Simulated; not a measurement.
# HgTe: tests of the settings

The task, for HgTe: relax the cell with several choices of k mesh.

Program: an electronic-structure code. Level of theory: DFT r2SCAN, scalar-relativistic, plane waves, PAW. These are calculated values, not measurements.

1 further run of the same task is left out (set aside as unsound or not needed). Runs told in other sessions of the task aren't counted.

### 1 The starting structure

It takes space group P3_121 (No. 152, trigonal). Conventional cell: a = 4.655 Å, b = 4.655 Å, c = 10.423 Å, α = 90.00°, β = 90.00°, γ = 120.00°. Hg (site symmetry 2) has 2 Te at 2.72 Å in its first shell of neighbours. Te (site symmetry 2) is surrounded by 2 Hg at 2.72 Å.

As a file:

```xyz
6
Lattice="4.6554 0.0000 0.0000 -2.3277 4.0317 0.0000 0.0000 0.0000 10.4232" Properties=species:S:1:pos:R:3 pbc="T T T"
Hg    0.7359    1.2746    0.0000
Hg   -1.5918    2.7571    6.9488
Hg    3.1837    0.0000    3.4744
Te    1.1303    1.9577    5.2116
Te   -1.1974    2.0740    1.7372
Te    2.3949    0.0000    8.6860
```

The structure comes from the Materials Project (structure only); it is used as listed.

### 2 The base run, which the others are set against

File input.yaml:

```yaml
crystal:
  lattice:
    - [4.6554375016, 0.0, 0.0]
    - [-2.3277187508, 4.0317271421, 0.0]
    - [0.0, 0.0, 10.42318864]
  atoms:
    - { symbol: Hg, position: [0.31614153, 0.31614153, 0.0] }
    - { symbol: Hg, position: [0.0, 0.68385847, 0.66666667] }
    - { symbol: Hg, position: [0.68385847, 0.0, 0.33333333] }
    - { symbol: Te, position: [0.48557095, 0.48557095, 0.5] }
    - { symbol: Te, position: [0.0, 0.51442905, 0.16666667] }
    - { symbol: Te, position: [0.51442905, 0.0, 0.83333333] }
basis:
  ecutwfc: 500
kpoints:
  mp_grid: { grid: [6, 6, 4] }
hamiltonian:
  xc: r2scan
scf:
  occupations: { method: gaussian, width: 0.02 }
output:
  forces: true
  stress: true
  eigenvalues: true
  populations: true
  write_density: true
  write_potential: true
  elf: true
  volumetric_format: npy
```

Its results, from an earlier run: -10411.4884 eV/atom at zero smearing, pressure -0.15 GPa, largest force 0.032 eV/Å, gap on the mesh 0.87 eV, in 7 SCF cycles and 45 s.

### 3 Relaxation, k mesh: 1×1×1

File input.yaml:

```yaml
crystal:
  lattice:
    - [4.6554375016, 0.0, 0.0]
    - [-2.3277187508, 4.0317271421, 0.0]
    - [0.0, 0.0, 10.42318864]
  atoms:
    - { symbol: Hg, position: [0.31614153, 0.31614153, 0.0] }
    - { symbol: Hg, position: [0.0, 0.68385847, 0.6666666667] }
    - { symbol: Hg, position: [0.68385847, 0.0, 0.3333333333] }
    - { symbol: Te, position: [0.48557095, 0.48557095, 0.5] }
    - { symbol: Te, position: [0.0, 0.51442905, 0.1666666667] }
    - { symbol: Te, position: [0.51442905, 0.0, 0.8333333333] }
basis:
  ecutwfc: 500
kpoints:
  mp_grid: { grid: [1, 1, 1] }
hamiltonian:
  xc: r2scan
scf:
  occupations: { method: gaussian, width: 0.02 }
output:
  forces: true
  stress: true
  eigenvalues: true
relax:
  adjacent_minimum: "off"
  f_tol: 0.01
  max_steps: 60
  cell: { stress_tol: 0.05 }
```

Command:

```console
dft run input.yaml --threads 1 --pin off --max-ram 2560MiB --backend cpu --events-out ev --progress --plain --runs-dir out
```

Standard output:

```text
Warning: RAYON_NUM_THREADS=1 ignored (pool sized by the plan → 1); use --threads N
Engine: dft, x86_64-unknown-linux-gnu
Pseudopotentials: kind: paw
Pseudopotential: Hg, paw, valence charge 20, recommended cutoff 500 eV (meta_gga), Hg.paw
Pseudopotential: Te, paw, valence charge 16, recommended cutoff 500 eV (meta_gga), Te.paw
Functional definition: r2SCAN
  parameter k0 = 0.174
  parameter k1 = 0.065
  parameter a1 = 4.9479
  exchange = r2scan_x(k0 = k0, k1 = k1, a1 = a1)
  correlation = r2scan_c
Crystal: 6 atoms, lattice volume = 195.638 Å³
Basis set: ecut = 500 eV, 4977 PW (Γ), exchange–correlation on 144×144×320 points (64 copies of the dense FFT grid, shifted against one another)
Bands: 65, of which v1, the nominal top of the filled ones, is band 54 counted from 1 (53 counted from 0)
Symmetry: 6 space group operations
Space group: P3121 (ITA 152), of the structure as read, at distance tolerance 5.8e-5 Å
k-points: 1
Non-local potential: Hg, projectors of the file, l = 0: 3, l = 1: 2, l = 2: 2, l = 3: 1
Non-local potential: Te, projectors of the file, l = 0: 2, l = 1: 2, l = 2: 2, l = 3: 2
PAW form: soft (Blöchl's): semilocal exchange-correlation on the pseudo side does not see the compensation charge
PAW frozen core: Hg, regenerated for the run's functional (the file was generated under x = pbe(κ = 0.804, μ = 0.2195149727645171), c = pbe(β = 0.06672455060314922))
PAW frozen core: Te, regenerated for the run's functional (the file was generated under x = pbe(κ = 0.804, μ = 0.2195149727645171), c = pbe(β = 0.06672455060314922))
PAW one-centre angular grid: Hg, 590 points (default); XC on 160 Gauss nodes
PAW one-centre angular grid: Te, 590 points (default); XC on 160 Gauss nodes
Initial density: superposition of atomic densities (neutral atoms: chi_scale 0, normalization atom), corrected by the library's trained network
Initial wavefunctions: pseudopotential atomic-orbital guess
Functional: x = r2scan, c = r2scan; τ floored in thin density (d = 2e-4 eV/Å³)
SCF iter   1: F=—  HF=-62457.249547 eV  |F-HF|=—  |Δ(HF+E_count)|=         —  Δρ=2.34e-2  dr2=2.09e0  dr2_τ=8.57e-2  ethr=1.77e-3  ⟨swp⟩=8.0  Hψ=277  notcnv=0  defer=1
preconditioner: auto → Resta (q_TF=auto, 2.471 Å⁻¹)  ε∞=4.7  [insulator: Δε(μ)=1.035 eV  Ē_g=10.134 eV  σ=0.020 eV  W_gap=1.00  n_scr=50 (ndim 8)  ℏωp=19.5 eV  f_vac=0.071  D(μ)=0.00/eV (n_scr^D=0)  ε∞_Penn≈4.7]
SCF iter   2: F=—  HF=-62456.887333 eV  |F-HF|=—  |Δ(HF+E_count)|=   3.62e-1  Δρ=1.37e-2  dr2=6.78e-1  dr2_τ=7.55e-3  ethr=1.77e-3  ⟨swp⟩=3.0  Hψ=97  notcnv=0  defer=2
SCF iter   3: F=—  HF=-62456.753774 eV  |F-HF|=—  |Δ(HF+E_count)|=   1.34e-1  Δρ=2.73e-3  dr2=2.51e-2  dr2_τ=1.51e-3  ethr=6.28e-4  ⟨swp⟩=3.0  Hψ=107  notcnv=0  defer=2
SCF iter   4: F=—  HF=-62456.759082 eV  |F-HF|=—  |Δ(HF+E_count)|=   5.31e-3  Δρ=9.92e-4  dr2=2.41e-3  dr2_τ=7.89e-5  ethr=2.32e-5  ⟨swp⟩=3.0  Hψ=120  notcnv=0  defer=2
SCF iter   5: F=—  HF=-62456.760909 eV  |F-HF|=—  |Δ(HF+E_count)|=   1.83e-3  Δρ=1.89e-4  dr2=8.02e-5  dr2_τ=3.23e-6  ethr=2.24e-6  ⟨swp⟩=2.0  Hψ=99  notcnv=0  defer=2
SCF iter   6: F=—  HF=-62456.761037 eV  |F-HF|=—  |Δ(HF+E_count)|=   1.28e-4  Δρ=5.70e-5  dr2=6.51e-6  dr2_τ=6.22e-7  ethr=7.43e-8  ⟨swp⟩=2.0  Hψ=90  notcnv=0  defer=2
SCF iter   7: F=—  HF=-62456.761040 eV  |F-HF|=—  |Δ(HF+E_count)|=   3.36e-6  Δρ=2.21e-5  dr2=8.88e-7  dr2_τ=1.41e-7  ethr=6.02e-9  ⟨swp⟩=2.0  Hψ=114  notcnv=0  defer=2
SCF iter   8: F=-62456.761040 eV  HF=-62456.761040 eV  |F-HF|=3.20e-8  |Δ(HF+E_count)|=   2.28e-7  Δρ=4.25e-6  dr2=3.72e-8  dr2_τ=1.44e-9  ethr=9.26e-11  ⟨swp⟩=11.0  Hψ=309  notcnv=0
SCF 1 converged in 8 iterations: F = -62456.761040 eV  dr2 = 3.72e-8
relax step   1: F+E_penalty+E_count = -62456.76104032 eV  Δ(F+E_penalty+E_count) = +0.000e0 eV  max|allowed force component| = 6.932e-1 eV/Å  Δτ_max = 0.0000 Å  P = +16.633 GPa  Ω = 195.638 Å³  (8 SCF iters, dr2 threshold 1.00e-7 eV, accepted)
[... from here on, the SCF cycles and remarks between the steps are left out ...]
relax step   2: F+E_penalty+E_count = -62459.07226975 eV  Δ(F+E_penalty+E_count) = -2.311e0 eV  max|allowed force component| = 7.505e-1 eV/Å  Δτ_max = 0.0550 Å  P = +8.989 GPa  Ω = 222.157 Å³  energy of the carried Pulay correction = -5.371e-3 eV  (8 SCF iters, dr2 threshold 6.00e-7 eV, accepted)
relax step   3: F+E_penalty+E_count = -62460.76604736 eV  Δ(F+E_penalty+E_count) = -1.694e0 eV  max|allowed force component| = 1.055e0 eV/Å  Δτ_max = 0.0888 Å  P = +5.006 GPa  Ω = 247.157 Å³  energy of the carried Pulay correction = -9.849e-3 eV  (8 SCF iters, dr2 threshold 6.00e-7 eV, accepted)
relax step   4: F+E_penalty+E_count = -62462.46142594 eV  Δ(F+E_penalty+E_count) = -1.695e0 eV  max|allowed force component| = 1.083e0 eV/Å  Δτ_max = 0.1359 Å  P = +3.375 GPa  Ω = 265.895 Å³  energy of the carried Pulay correction = -1.289e-2 eV  (8 SCF iters, dr2 threshold 6.00e-7 eV, accepted)
relax step   5: F+E_penalty+E_count = -62464.16365050 eV  Δ(F+E_penalty+E_count) = -1.702e0 eV  max|allowed force component| = 6.396e-1 eV/Å  Δτ_max = 0.1879 Å  P = +3.337 GPa  Ω = 283.573 Å³  energy of the carried Pulay correction = -1.555e-2 eV  (8 SCF iters, dr2 threshold 6.00e-7 eV, accepted)
relax step   6: F+E_penalty+E_count = -62465.33794277 eV  Δ(F+E_penalty+E_count) = -1.174e0 eV  max|allowed force component| = 2.564e-1 eV/Å  Δτ_max = 0.1774 Å  P = +2.719 GPa  Ω = 298.992 Å³  energy of the carried Pulay correction = -1.772e-2 eV  (8 SCF iters, dr2 threshold 6.00e-7 eV, accepted)
relax step   7: F+E_penalty+E_count = -62465.96932287 eV  Δ(F+E_penalty+E_count) = -6.314e-1 eV  max|allowed force component| = 1.291e-1 eV/Å  Δτ_max = 0.0682 Å  P = +1.675 GPa  Ω = 314.027 Å³  energy of the carried Pulay correction = -1.971e-2 eV  (8 SCF iters, dr2 threshold 6.00e-7 eV, accepted)
relax step   8: F+E_penalty+E_count = -62466.22846001 eV  Δ(F+E_penalty+E_count) = -2.591e-1 eV  max|allowed force component| = 2.403e-1 eV/Å  Δτ_max = 0.0458 Å  P = -0.891 GPa  Ω = 324.699 Å³  energy of the carried Pulay correction = -2.106e-2 eV  (8 SCF iters, dr2 threshold 6.00e-7 eV, accepted)
relax step   9: F+E_penalty+E_count = -62466.27990648 eV  Δ(F+E_penalty+E_count) = -5.145e-2 eV  max|allowed force component| = 1.847e-1 eV/Å  Δτ_max = 0.0279 Å  P = -0.679 GPa  Ω = 319.968 Å³  energy of the carried Pulay correction = -2.047e-2 eV  (7 SCF iters, dr2 threshold 6.00e-7 eV, accepted)
relax step  10: F+E_penalty+E_count = -62466.39562637 eV  Δ(F+E_penalty+E_count) = -1.157e-1 eV  max|allowed force component| = 2.761e-1 eV/Å  Δτ_max = 0.0383 Å  P = -0.539 GPa  Ω = 304.126 Å³  energy of the carried Pulay correction = -1.841e-2 eV  (7 SCF iters, dr2 threshold 6.00e-7 eV, accepted)
relax step  11: F+E_penalty+E_count = -62466.53889273 eV  Δ(F+E_penalty+E_count) = -1.433e-1 eV  max|allowed force component| = 1.972e-1 eV/Å  Δτ_max = 0.0476 Å  P = -0.889 GPa  Ω = 288.462 Å³  energy of the carried Pulay correction = -1.625e-2 eV  (7 SCF iters, dr2 threshold 6.00e-7 eV, accepted)
relax step  12: F+E_penalty+E_count = -62466.70847154 eV  Δ(F+E_penalty+E_count) = -1.696e-1 eV  max|allowed force component| = 1.245e-1 eV/Å  Δτ_max = 0.0544 Å  P = -1.117 GPa  Ω = 270.861 Å³  energy of the carried Pulay correction = -1.366e-2 eV  (7 SCF iters, dr2 threshold 6.00e-7 eV, accepted)
relax step  13: F+E_penalty+E_count = -62466.88734004 eV  Δ(F+E_penalty+E_count) = -1.789e-1 eV  max|allowed force component| = 1.450e-1 eV/Å  Δτ_max = 0.0504 Å  P = -1.207 GPa  Ω = 253.333 Å³  energy of the carried Pulay correction = -1.088e-2 eV  (7 SCF iters, dr2 threshold 6.00e-7 eV, accepted)
relax step  14: F+E_penalty+E_count = -62467.04833615 eV  Δ(F+E_penalty+E_count) = -1.610e-1 eV  max|allowed force component| = 1.341e-1 eV/Å  Δτ_max = 0.0559 Å  P = -1.278 GPa  Ω = 235.752 Å³  energy of the carried Pulay correction = -7.869e-3 eV  (7 SCF iters, dr2 threshold 6.00e-7 eV, accepted)
relax step  15: F+E_penalty+E_count = -62467.11414446 eV  Δ(F+E_penalty+E_count) = -6.581e-2 eV  max|allowed force component| = 8.389e-2 eV/Å  Δτ_max = 0.0992 Å  P = +0.437 GPa  Ω = 213.640 Å³  energy of the carried Pulay correction = -3.721e-3 eV  (7 SCF iters, dr2 threshold 6.00e-7 eV, accepted)
relax step  16: F+E_penalty+E_count = -62467.12169451 eV  Δ(F+E_penalty+E_count) = -7.550e-3 eV  max|allowed force component| = 7.527e-2 eV/Å  Δτ_max = 0.0321 Å  P = +0.205 GPa  Ω = 222.329 Å³  energy of the carried Pulay correction = -5.403e-3 eV  (8 SCF iters, dr2 threshold 6.00e-7 eV, accepted)
relax step  17: F+E_penalty+E_count = -62467.12754788 eV  Δ(F+E_penalty+E_count) = -5.853e-3 eV  max|allowed force component| = 3.749e-2 eV/Å  Δτ_max = 0.0068 Å  P = -0.290 GPa  Ω = 220.574 Å³  energy of the carried Pulay correction = -5.069e-3 eV  (6 SCF iters, dr2 threshold 6.00e-7 eV, accepted)
relax step  18: F+E_penalty+E_count = -62467.12943329 eV  Δ(F+E_penalty+E_count) = -1.885e-3 eV  max|allowed force component| = 1.290e-3 eV/Å  Δτ_max = 0.0106 Å  P = +0.043 GPa  Ω = 218.920 Å³  energy of the carried Pulay correction = -4.752e-3 eV  (8 SCF iters, dr2 threshold 3.97e-7 eV, accepted)
relax step  19: F+E_penalty+E_count = -62467.50185001 eV  Δ(F+E_penalty+E_count) = -3.724e-1 eV  max|allowed force component| = 1.244e-2 eV/Å  Δτ_max = 0.0000 Å  P = +2.665 GPa  Ω = 218.920 Å³  stress off target by 3.96e0 GPa  SCF on the basis re-selected at this cell (its energy is not comparable with the rows above)  (9 SCF iters)
relax step  20: F+E_penalty+E_count = -62467.71970302 eV  Δ(F+E_penalty+E_count) = -2.179e-1 eV  max|allowed force component| = 2.467e-1 eV/Å  Δτ_max = 0.0640 Å  P = +2.079 GPa  Ω = 231.506 Å³  energy of the carried Pulay correction = -2.691e-3 eV  (7 SCF iters, dr2 threshold 6.00e-7 eV, accepted)
relax step  21: F+E_penalty+E_count = -62467.88301849 eV  Δ(F+E_penalty+E_count) = -1.633e-1 eV  max|allowed force component| = 9.036e-2 eV/Å  Δτ_max = 0.0552 Å  P = +0.883 GPa  Ω = 247.817 Å³  energy of the carried Pulay correction = -7.009e-3 eV  (8 SCF iters, dr2 threshold 6.00e-7 eV, accepted)
relax step  22: F+E_penalty+E_count = -62467.92414463 eV  Δ(F+E_penalty+E_count) = -4.113e-2 eV  max|allowed force component| = 6.846e-2 eV/Å  Δτ_max = 0.0445 Å  P = +0.390 GPa  Ω = 263.171 Å³  energy of the carried Pulay correction = -1.201e-2 eV  (7 SCF iters, dr2 threshold 6.00e-7 eV, accepted)
relax step  23: F+E_penalty+E_count = -62467.93144274 eV  Δ(F+E_penalty+E_count) = -7.298e-3 eV  max|allowed force component| = 2.927e-2 eV/Å  Δτ_max = 0.0309 Å  P = +0.129 GPa  Ω = 276.286 Å³  energy of the carried Pulay correction = -1.681e-2 eV  (7 SCF iters, dr2 threshold 5.65e-7 eV, accepted)
relax step  24: F+E_penalty+E_count = -62467.92040941 eV  Δ(F+E_penalty+E_count) = +1.103e-2 eV  max|allowed force component| = 1.400e-2 eV/Å  Δτ_max = 0.0198 Å  P = -0.019 GPa  Ω = 279.662 Å³  energy of the carried Pulay correction = -1.799e-2 eV  (7 SCF iters, dr2 threshold 8.66e-8 eV, rejected (line search))
relax step  25: F+E_penalty+E_count = -62467.93134557 eV  Δ(F+E_penalty+E_count) = +9.717e-5 eV  max|allowed force component| = 7.019e-3 eV/Å  Δτ_max = 0.0137 Å  P = -0.006 GPa  Ω = 281.688 Å³  energy of the carried Pulay correction = -1.870e-2 eV  (10 SCF iters, accepted)
relax step  26: F+E_penalty+E_count = -62467.94910394 eV  Δ(F+E_penalty+E_count) = -1.776e-2 eV  max|allowed force component| = 7.541e-3 eV/Å  Δτ_max = 0.0000 Å  P = -0.017 GPa  Ω = 281.688 Å³  stress off target by 2.64e-2 GPa  SCF on the basis re-selected at this cell (its energy is not comparable with the rows above)  (8 SCF iters)
basis re-selected at this cell: Δ(F+E_penalty+E_count) = -1.776e-2 eV, ΔP = -0.011 GPa vs the last step (what re-selecting the basis moved, of the pressure what is left beyond the Pulay correction that the steps carried, after the strain that the cell walked since its last selection, with what the two solves' SCF thresholds leave and, on support functions, any second-order correction that the steps lacked; it is no measure of the basis error at this ecutwfc). The dense FFT grid was sized anew with the basis: this SCF ran on 54×54×50 points, the steps before it on 48×48×48, so part of this shift can come from that change (see relax.cell in the input reference). This SCF's stress stands 2.64e-2 GPa from its target on what of the cell is left free (relax.cell.stress_tol is 5.00e-2 GPa) and its largest allowed force component is 7.54e-3 eV/Å (relax.f_tol is 1.00e-2 eV/Å): within both
SCF converged after 8 iterations
Free energy (F): -62467.949104 eV
Harris-Foulkes:  -62467.949104 eV  (|F-HF|=0.00e0)
Internal energy: -62467.949104 eV  (E = F + TS)
E sigma→0 (E₀):  -62467.949104 eV
Fermi energy:    5.096819 eV
--- Per-component energies (eV) ---
  E_band       = -2820.681845
  E_kinetic    = 2349.770825
  E_local      = -17811.138358  (includes V_loc(G=0)·N_el)
  E_nonlocal   = -710.443976
  E_hartree    = 8514.346620
  E_xc         = -967.191982
  E_vxc        = -1202.548956  (∫ρ·V_xc dr)
  E_paw        = -43974.112526  (= ΣΔE_a)
  E_vpaw       = -2557.480878  (= ΣTr[D̂ρ^β])
  E_aug_tail   = 0.001049  (compensation charges beyond the density's cutoff)
  E_vtau       = 82.464896  (kinetic-family band-sum trace: ∫τ·v_τ [+ j·A + Jᵃ·Aᵃ] dr)
  E_ewald      = -9869.588540
  E_core_change = 0.407783  (= ΣΔE_core)
  E_smearing   = -0.000000  (= −TS)
  E_closure    = 0.000000  (closes the sum)
  Σ components = -62467.949104   (vs F -62467.949104, Δ=0.00e0)
--- Forces (eV/Å), atoms counted from 1 ---
  atom   1  Hg    -0.00011160    -0.00019330    -0.00000000
  atom   2  Hg    -0.00011160     0.00019330    -0.00000000
  atom   3  Hg     0.00022320     0.00000000     0.00000000
  atom   4  Te     0.00377055     0.00653079     0.00000000
  atom   5  Te     0.00377055    -0.00653079     0.00000000
  atom   6  Te    -0.00754110     0.00000000    -0.00000000
  max |Σ_I F_I| component: 1.07e-24 eV/Å
--- Stress (GPa, compression-positive) ---
       -0.026387       0.000000      -0.000000
       -0.000000      -0.026387      -0.000000
       -0.000000      -0.000000       0.001071
  P = ⅓ Tr σ = -0.0172 GPa (-0.172 kbar)
--- Band table (eV) ---
  k-point 0: bands = ["-112.8071", "-112.8070", "-112.8070", "-60.7332", "-60.7332", "-60.7285", "-60.5938", "-60.5903", "-60.5903", "-60.5726", "-60.5726", "-60.5715", "-32.6227", "-32.6227", "-32.6192", "-32.6044", "-32.6042", "-32.6042", "-32.4253", "-32.4252", "-32.4252", "-32.4093", "-32.4093", "-32.4091", "-32.3635", "-32.3632", "-32.3632", "-7.3880", "-6.4049", "-6.4049", "-3.0850", "-3.0850", "-2.8684", "-2.8684", "-2.7787", "-2.6115", "-2.6115", "-2.6094", "-2.5574", "-2.4477", "-2.4477", "-2.3555", "-2.3555", "-2.2700", "-2.1973", "0.2254", "0.6938", "0.6938", "2.4392", "2.6819", "2.6819", "3.6426", "3.6426", "3.6823", "6.5114", "6.9797", "6.9797", "7.4849", "7.9266", "7.9266", "8.7988", "9.0320", "9.0320", "11.8613", "12.7922"]
--- Relaxed structure (24 steps of the walk, 23 accepted, 2 SCFs on fresh bases) ---
  F+E_penalty+E_count = -62467.94910394 eV   max|allowed force component| = 7.541e-3 eV/Å   (the final SCF, on the basis selected at the relaxed cell)
  cell:  # Å, volume = 281.6884 Å³
    - [6.968860657465632, -2.7285894205963023e-33, 8.324981103287981e-17]
    - [-3.484430328732816, 6.0352103647991635, -4.162490551643992e-17]
    - [1.863903197805996e-16, 1.3265757303543954e-32, 6.697531987748657]
  atoms:
    - { symbol: Hg, position: [0.20556193681439083, 0.2055619368143908, -3.1658074244604003e-18] }
    - { symbol: Hg, position: [-1.8436423253908565e-16, 0.7944380631856091, 0.6666666666666666] }
    - { symbol: Hg, position: [0.7944380631856094, -1.577649607984712e-18, 0.3333333333333333] }
    - { symbol: Te, position: [0.6032871485972182, 0.603287148597218, 0.5] }
    - { symbol: Te, position: [2.3297880904300872e-17, 0.3967128514027819, 0.16666666666666666] }
    - { symbol: Te, position: [0.39671285140278184, -1.5776496079847111e-18, 0.8333333333333333] }
```

Wall time 3.9 min (1 thread of Oxide Virtual Turin-like (Zen 5), shared host); peak memory 1 GiB.

Relaxation path:

| step | E - E(step 1) (eV/cell) | largest force component (eV/Å) | pressure (GPa) | volume (Å³) |
| --- | --- | --- | --- | --- |
| 1 | 0.0000 | 0.6932 | 16.63 | 195.64 |
| 2 | -2.3112 | 0.7505 | 8.99 | 222.16 |
| 3 | -4.0050 | 1.0547 | 5.01 | 247.16 |
| 4 | -5.7004 | 1.0829 | 3.38 | 265.89 |
| 5 | -7.4026 | 0.6396 | 3.34 | 283.57 |
| 6 | -8.5769 | 0.2564 | 2.72 | 298.99 |
| 7 | -9.2083 | 0.1291 | 1.68 | 314.03 |
| 8 | -9.4674 | 0.2403 | -0.89 | 324.70 |
| 9 | -9.5189 | 0.1847 | -0.68 | 319.97 |
| 10 | -9.6346 | 0.2761 | -0.54 | 304.13 |
| 11 | -9.7779 | 0.1972 | -0.89 | 288.46 |
| 12 | -9.9474 | 0.1245 | -1.12 | 270.86 |
| 13 | -10.1263 | 0.1450 | -1.21 | 253.33 |
| 14 | -10.2873 | 0.1341 | -1.28 | 235.75 |
| 15 | -10.3531 | 0.0839 | 0.44 | 213.64 |
| 16 | -10.3607 | 0.0753 | 0.20 | 222.33 |
| 17 | -10.3665 | 0.0375 | -0.29 | 220.57 |
| 18 | -10.3684 | 0.0013 | 0.04 | 218.92 |
| 19 | -10.7408 | 0.0124 | 2.67 | 218.92 |
| 20 | -10.9587 | 0.2467 | 2.08 | 231.51 |
| 21 | -11.1220 | 0.0904 | 0.88 | 247.82 |
| 22 | -11.1631 | 0.0685 | 0.39 | 263.17 |
| 23 | -11.1704 | 0.0293 | 0.13 | 276.29 |
| 24 | -11.1594 | 0.0140 | -0.02 | 279.66 |
| 25 | -11.1703 | 0.0070 | -0.01 | 281.69 |
| 26 | -11.1881 | 0.0075 | -0.02 | 281.69 |

Step 1 is the start. Steps 19, 26 each repeat the geometry before them on a plane-wave basis chosen anew, so the energy can jump there without any move. Step 24 was tried and not accepted.

|  | before | after | change |
| --- | --- | --- | --- |
| a (Å) | 4.655 | 6.969 | +49.7 % |
| b (Å) | 4.655 | 6.969 | +49.7 % |
| c (Å) | 10.423 | 6.698 | -35.7 % |
| volume (Å³/atom) | 32.61 | 46.95 | +44.0 % |
| shortest distance (Å) | 2.719 | 2.642 | -2.8 % |
| space group (0.01 Å) | P3_121 | P3_121 | same |

The run keeps the 6 symmetry operations of the start, so it could not have lowered the symmetry.

Result: -10411.3249 eV/atom at zero smearing, volume 46.95 Å³/atom and a gap of 2.83 eV on the mesh.

(Part 1 of 4 ends here.)
